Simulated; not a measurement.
# C₂H₄F₂Si: one molecule under many settings, part 2 of 2

Gaussian basis; the settings change from run to run. Earlier steps stand in the parts before.

## Step 7: HSE06/6-31G*

This run has charge +1, multiplicity 2, D3(BJ) with three-body dispersion.

The input, in.yaml:

```yaml
crystal:
  periodic: [false, false, false]
  atoms:
    - {symbol: F, position_ang: [1.961034, -0.499267, 0.163934]}
    - {symbol: C, position_ang: [0.698601, -0.510359, -0.316526]}
    - {symbol: F, position_ang: [0.666046, -1.268570, -1.433987]}
    - {symbol: C, position_ang: [0.036396, 0.843709, -0.431968]}
    - {symbol: Si, position_ang: [-0.791784, -0.311081, 0.794687]}
    - {symbol: H, position_ang: [0.624557, 1.676500, -0.057582]}
    - {symbol: H, position_ang: [-0.449070, 1.038582, -1.383795]}
    - {symbol: H, position_ang: [-2.067776, -0.947551, 0.411232]}
    - {symbol: H, position_ang: [-0.589304, -0.068163, 2.237005]}
basis:
  gaussian: {orbitals: "6-31G*"}
total_charge: 1
magnetization: {spin_polarized: true, initial_magnetization: 1}
hamiltonian: {xc: {name: HSE06}, dispersion: d3bjatm}
output: {forces: true}
```

The run is started by

```
$ dft run in.yaml --threads 2 --pin off --events-out ev --progress --plain --max-ram 4352MiB
```

What it wrote:

```text
Functional definition: HSE06
  name "HSE06"
  cite "Heyd, Scuseria & Ernzerhof, J. Chem. Phys. 118, 8207 (2003) doi:10.1063/1.1564060"
  cite "Krukau, Vydrov, Izmaylov & Scuseria, J. Chem. Phys. 125, 224106 (2006) doi:10.1063/1.2404663"
  cite "Heyd & Scuseria, J. Chem. Phys. 120, 7274 (2004) doi:10.1063/1.1668634"
  cite "Ernzerhof & Perdew, J. Chem. Phys. 109, 3313 (1998) doi:10.1063/1.476928"
  cite "Perdew, Burke & Ernzerhof, Phys. Rev. Lett. 77, 3865 (1996) doi:10.1103/PhysRevLett.77.3865"
  parent pbe
  parameter a = 0.25
  parameter omega = 0.11/bohr
  # The whole range is PBE's own exchange, as in plane waves. The composition of these papers is wPBEh.
  exchange = pbe_x - a*pbe_x_sr(omega) + a*exact_x_sr(omega)
  correlation = pbe_c
833 factors; integrals over basis functions are off by at most 9.6e-4 eV
105 factors; integrals over basis functions are off by at most 2.9e-7 eV
mean field evaluation 1: about -15410.9036 eV, gradient 5.2e1 eV
mean field evaluation 2: about -15349.8095 eV, gradient 1.1e2 eV
mean field evaluation 4: about -15426.6176 eV, gradient 1.1e1 eV
mean field evaluation 8: about -15427.3273 eV, gradient 8.9e-1 eV
mean field evaluation 16: about -15427.3340 eV, gradient 8.2e-3 eV
mean field -15427.33397089 eV, -566.9440664075 hartree, gradient 3.3e-5 eV, S^2 0.752829; 2 other end points of the search recorded, 0 dependent functions left out
the calculation of the forces begins
reference -15427.33399938 eV, -566.9440674548 hartree; 24, 23 occupied and 63, 64 virtual orbitals, 833 factors
Total energy: -15427.44080381 eV, -566.9479924452 hartree
Atom 0 at     1.961034    -0.499267     0.163934 Å, force    -2.091785    -0.562504     0.252641 eV/Å
Atom 1 at     0.698601    -0.510359    -0.316526 Å, force     5.679611     1.065164    -5.113899 eV/Å
Atom 2 at     0.666046    -1.268570    -1.433987 Å, force    -0.620904     0.310504     2.066131 eV/Å
Atom 3 at     0.036396     0.843709    -0.431968 Å, force    -0.129974    -1.063653     0.619082 eV/Å
Atom 4 at    -0.791784    -0.311081     0.794687 Å, force    -3.465612     1.312266     2.174577 eV/Å
Atom 5 at     0.624557     1.676500    -0.057582 Å, force     0.238673    -0.096493     0.496909 eV/Å
Atom 6 at    -0.449070     1.038582    -1.383795 Å, force    -0.314153    -0.425284    -0.185402 eV/Å
Atom 7 at    -2.067776    -0.947551     0.411232 Å, force     0.303366    -0.298857    -0.215086 eV/Å
Atom 8 at    -0.589304    -0.068163     2.237005 Å, force     0.400777    -0.241143    -0.094952 eV/Å
Dipole moment:    -0.643949     0.327248     0.364215 e Å
```

Wall time 4.7 s (2 threads of Arm Neoverse V2, shared host).

Largest force 7.717 eV/Å, ⟨S²⟩ 0.753.

## Step 8: wB97X/ANO-RCC-VTZP

Changes to in.yaml since step 7:

```diff
@@ -13,6 +13,4 @@
 basis:
-  gaussian: {orbitals: "6-31G*"}
-total_charge: 1
-magnetization: {spin_polarized: true, initial_magnetization: 1}
-hamiltonian: {xc: {name: HSE06}, dispersion: d3bjatm}
+  gaussian: {orbitals: ANO-RCC-VTZP}
+hamiltonian: {xc: {name: wB97X}}
 output: {forces: true}
```

Same command.

What it wrote, cut to the lines that bear on the results:

```text
Functional definition: wB97X
  name "wB97X"
  cite "Chai & Head-Gordon, J. Chem. Phys. 128, 084106 (2008) doi:10.1063/1.2834918"
  cite "Becke, J. Chem. Phys. 107, 8554 (1997) doi:10.1063/1.475007"
[...]
  # The coefficients of nought are those of the uniform gas.
[...]
      + exact_x_lr(omega)
[...]
      + integral(e_c_pw_opposite_spin*poly(b97_u_opposite, 1, cos1, cos2, cos3, cos4))
1430 factors; their error is unknown
373 factors; integrals over basis functions are off by at most 1.0e-5 eV
[...]
mean field -15473.18900367 eV, -568.6292077805 hartree, gradient 8.8e-5 eV, S^2 0.000000; 0 other end points of the search recorded, 0 dependent functions left out
[...]
reference -15473.18895570 eV, -568.6292060179 hartree; 24, 24 occupied and 186, 186 virtual orbitals, 1430 factors
Total energy: -15473.18895570 eV, -568.6292060179 hartree
Relativity: scalar
Atom 0 at     1.961034    -0.499267     0.163934 Å, force     0.217752     0.008166     0.053439 eV/Å
Atom 1 at     0.698601    -0.510359    -0.316526 Å, force    -0.291454     0.011077     0.231703 eV/Å
Atom 2 at     0.666046    -1.268570    -1.433987 Å, force     0.017444    -0.111758    -0.195290 eV/Å
Atom 3 at     0.036396     0.843709    -0.431968 Å, force    -0.110399     0.119616     0.032101 eV/Å
Atom 4 at    -0.791784    -0.311081     0.794687 Å, force     0.065293     0.045863    -0.074910 eV/Å
Atom 5 at     0.624557     1.676500    -0.057582 Å, force    -0.022400    -0.059730    -0.039309 eV/Å
Atom 6 at    -0.449070     1.038582    -1.383795 Å, force     0.051368    -0.015954     0.052156 eV/Å
Atom 7 at    -2.067776    -0.947551     0.411232 Å, force     0.078584     0.026658     0.022453 eV/Å
Atom 8 at    -0.589304    -0.068163     2.237005 Å, force    -0.006187    -0.023937    -0.082343 eV/Å
Dipole moment:    -0.436653     0.258955     0.229124 e Å
```

Run time: 28 s. Hardware: 2 threads of Arm Neoverse V2, shared host; peak memory 0.88 GiB.

Largest force 0.372 eV/Å, dipole 2.68 D.

## Step 9: RPBE/def2-mTZVP

This run has atoms shaken by 0.15 Å, D3(BJ) with three-body dispersion, high accuracy.

The input, in.yaml:

```yaml
crystal:
  periodic: [false, false, false]
  atoms:
    - {symbol: F, position_ang: [1.795799, -0.513049, -0.014318]}
    - {symbol: C, position_ang: [0.760526, -0.937406, -0.564289]}
    - {symbol: F, position_ang: [0.713623, -1.188621, -1.770543]}
    - {symbol: C, position_ang: [-0.038360, 0.792230, -0.627883]}
    - {symbol: Si, position_ang: [-0.673413, -0.333406, 0.628316]}
    - {symbol: H, position_ang: [0.728656, 1.601545, 0.103410]}
    - {symbol: H, position_ang: [-0.258516, 0.952691, -1.524864]}
    - {symbol: H, position_ang: [-2.019968, -0.793696, 0.435402]}
    - {symbol: H, position_ang: [-0.568576, -0.280585, 2.163693]}
basis:
  gaussian: {orbitals: def2-mTZVP}
hamiltonian: {xc: {name: RPBE}, dispersion: d3bjatm}
accuracy: high
```

The command is unchanged.

What it wrote:

```text
Functional definition: RPBE
  name "RPBE"
  cite "Hammer, Hansen & Nørskov, Phys. Rev. B 59, 7413 (1999) doi:10.1103/PhysRevB.59.7413"
  cite "Perdew, Burke & Ernzerhof, Phys. Rev. Lett. 77, 3865 (1996) doi:10.1103/PhysRevLett.77.3865"
  parameter kappa = 0.804
  parameter beta = 0.06672455060314922
  exchange = rpbe_x(kappa = kappa, mu = beta*pi^2/3)
  correlation = pbe_c(beta = beta)
2293 factors; integrals over basis functions are off by at most 4.1e-9 eV
mean field evaluation 1: about -15434.0187 eV, gradient 7.3e1 eV
mean field evaluation 2: about -15389.6002 eV, gradient 1.2e2 eV
mean field evaluation 4: about -15445.5322 eV, gradient 2.0e1 eV
mean field evaluation 8: about -15446.4814 eV, gradient 7.7e-1 eV
mean field evaluation 16: about -15446.4778 eV, gradient 4.2e-4 eV
mean field -15446.47783298 eV, -567.6475903633 hartree, gradient 9.8e-9 eV, S^2 0.000000; 0 other end points of the search recorded, 0 dependent functions left out
reference -15446.47783663 eV, -567.6475904976 hartree; 24, 24 occupied and 86, 86 virtual orbitals, 2293 factors
Total energy: -15447.52185676 eV, -567.6859575294 hartree
```

It took 5.5 s on 2 threads of Arm Neoverse V2, shared host; peak memory 0.31 GiB.

## Step 10: PBE0/def2-TZVP

This run has charge +1, multiplicity 2, D3(BJ) dispersion.

The input, in.yaml:

```yaml
crystal:
  periodic: [false, false, false]
  atoms:
    - {symbol: F, position_ang: [1.961034, -0.499267, 0.163934]}
    - {symbol: C, position_ang: [0.698601, -0.510359, -0.316526]}
    - {symbol: F, position_ang: [0.666046, -1.268570, -1.433987]}
    - {symbol: C, position_ang: [0.036396, 0.843709, -0.431968]}
    - {symbol: Si, position_ang: [-0.791784, -0.311081, 0.794687]}
    - {symbol: H, position_ang: [0.624557, 1.676500, -0.057582]}
    - {symbol: H, position_ang: [-0.449070, 1.038582, -1.383795]}
    - {symbol: H, position_ang: [-2.067776, -0.947551, 0.411232]}
    - {symbol: H, position_ang: [-0.589304, -0.068163, 2.237005]}
basis:
  gaussian: {orbitals: def2-TZVP}
total_charge: 1
magnetization: {spin_polarized: true, initial_magnetization: 1}
hamiltonian: {xc: {name: PBE0}, dispersion: d3bj}
```

Same command.

What it wrote:

```text
Functional definition: PBE0
  name "PBE0"
  cite "Adamo & Barone, J. Chem. Phys. 110, 6158 (1999) doi:10.1063/1.478522"
  cite "Perdew, Burke & Ernzerhof, Phys. Rev. Lett. 77, 3865 (1996) doi:10.1103/PhysRevLett.77.3865"
  parent pbe
  parameter a = 0.25
  parameter kappa = 0.804
  parameter beta = 0.06672455060314922
  exchange = (1 - a)*pbe_x(kappa = kappa, mu = beta*pi^2/3) + a*exact_x
  correlation = pbe_c(beta = beta)
1116 factors; their error is unknown
mean field evaluation 1: about -15412.7219 eV, gradient 6.0e1 eV
mean field evaluation 2: about -15339.7462 eV, gradient 1.2e2 eV
mean field evaluation 4: about -15431.2633 eV, gradient 1.1e1 eV
mean field evaluation 8: about -15431.7689 eV, gradient 2.0e-1 eV
mean field evaluation 16: about -15431.8177 eV, gradient 3.6e-3 eV
mean field -15431.81772070 eV, -567.1088411738 hartree, gradient 4.4e-5 eV, S^2 0.753405; 2 other end points of the search recorded, 0 dependent functions left out
reference -15431.81774861 eV, -567.1088421997 hartree; 24, 23 occupied and 161, 162 virtual orbitals, 1116 factors
Total energy: -15431.96037518 eV, -567.1140836293 hartree
```

Wall time 9 s (2 threads of Arm Neoverse V2, shared host); peak memory 0.5 GiB.

⟨S²⟩ 0.753.

## Step 11: All runs side by side

```
              level  charge  multiplicity               geometry  functions  energy (eV)   time
 PBE0-DH/def2-mTZVP       0             1                relaxed        110   -15439.344    7 s
PBE0-DH/aug-cc-pVDZ       0             1                relaxed        155   -15437.583   16 s
     revPBE0/STO-3G       1             2                 shaken         33   -15242.380  1.1 s
     B3LYP5/cc-pVTZ       0             1  relaxed, point charge        210   -15467.547  7.5 s
        BLYP/6-31G*      -1             2                relaxed         87   -15444.609  8.5 s
       HSE06/6-31G*       1             2                relaxed         87   -15427.441  4.7 s
 wB97X/ANO-RCC-VTZP       0             1                relaxed        210   -15473.189   28 s
    RPBE/def2-mTZVP       0             1                 shaken        110   -15447.522  5.5 s
     PBE0/def2-TZVP       1             2                relaxed        185   -15431.960    9 s
```

## Step 12: Outcome

This closing draws on all 2 parts.

| quantity | value |
| --- | --- |
| runs | 9 |
| quickest | revPBE0/STO-3G, 1.1 s |
| slowest | wB97X/ANO-RCC-VTZP, 28 s |
| spread of total energies, same state and geometry | 35.6 eV |
| dipole, same state and geometry | 2.62 to 2.68 D |

What this shows: wB97X/ANO-RCC-VTZP took 25 times as long as revPBE0/STO-3G. The jobs differ in tasks and options as well as level. Total energies at one charge and spin differ by 36 eV between levels, so only differences within one level mean anything. Some of these runs are scalar-relativistic and others not, which shifts the totals of all-electron atoms past neon by eV; core potentials, where a basis has them, take the core out of the total altogether. At the PBE0-D4/def2-TZVP geometry and in the same state, runs without warnings or point charges leave forces up to 0.37 eV/Å (wB97X/ANO-RCC-VTZP). At that geometry and state the dipole changes by 2 % between the lowest and highest value.
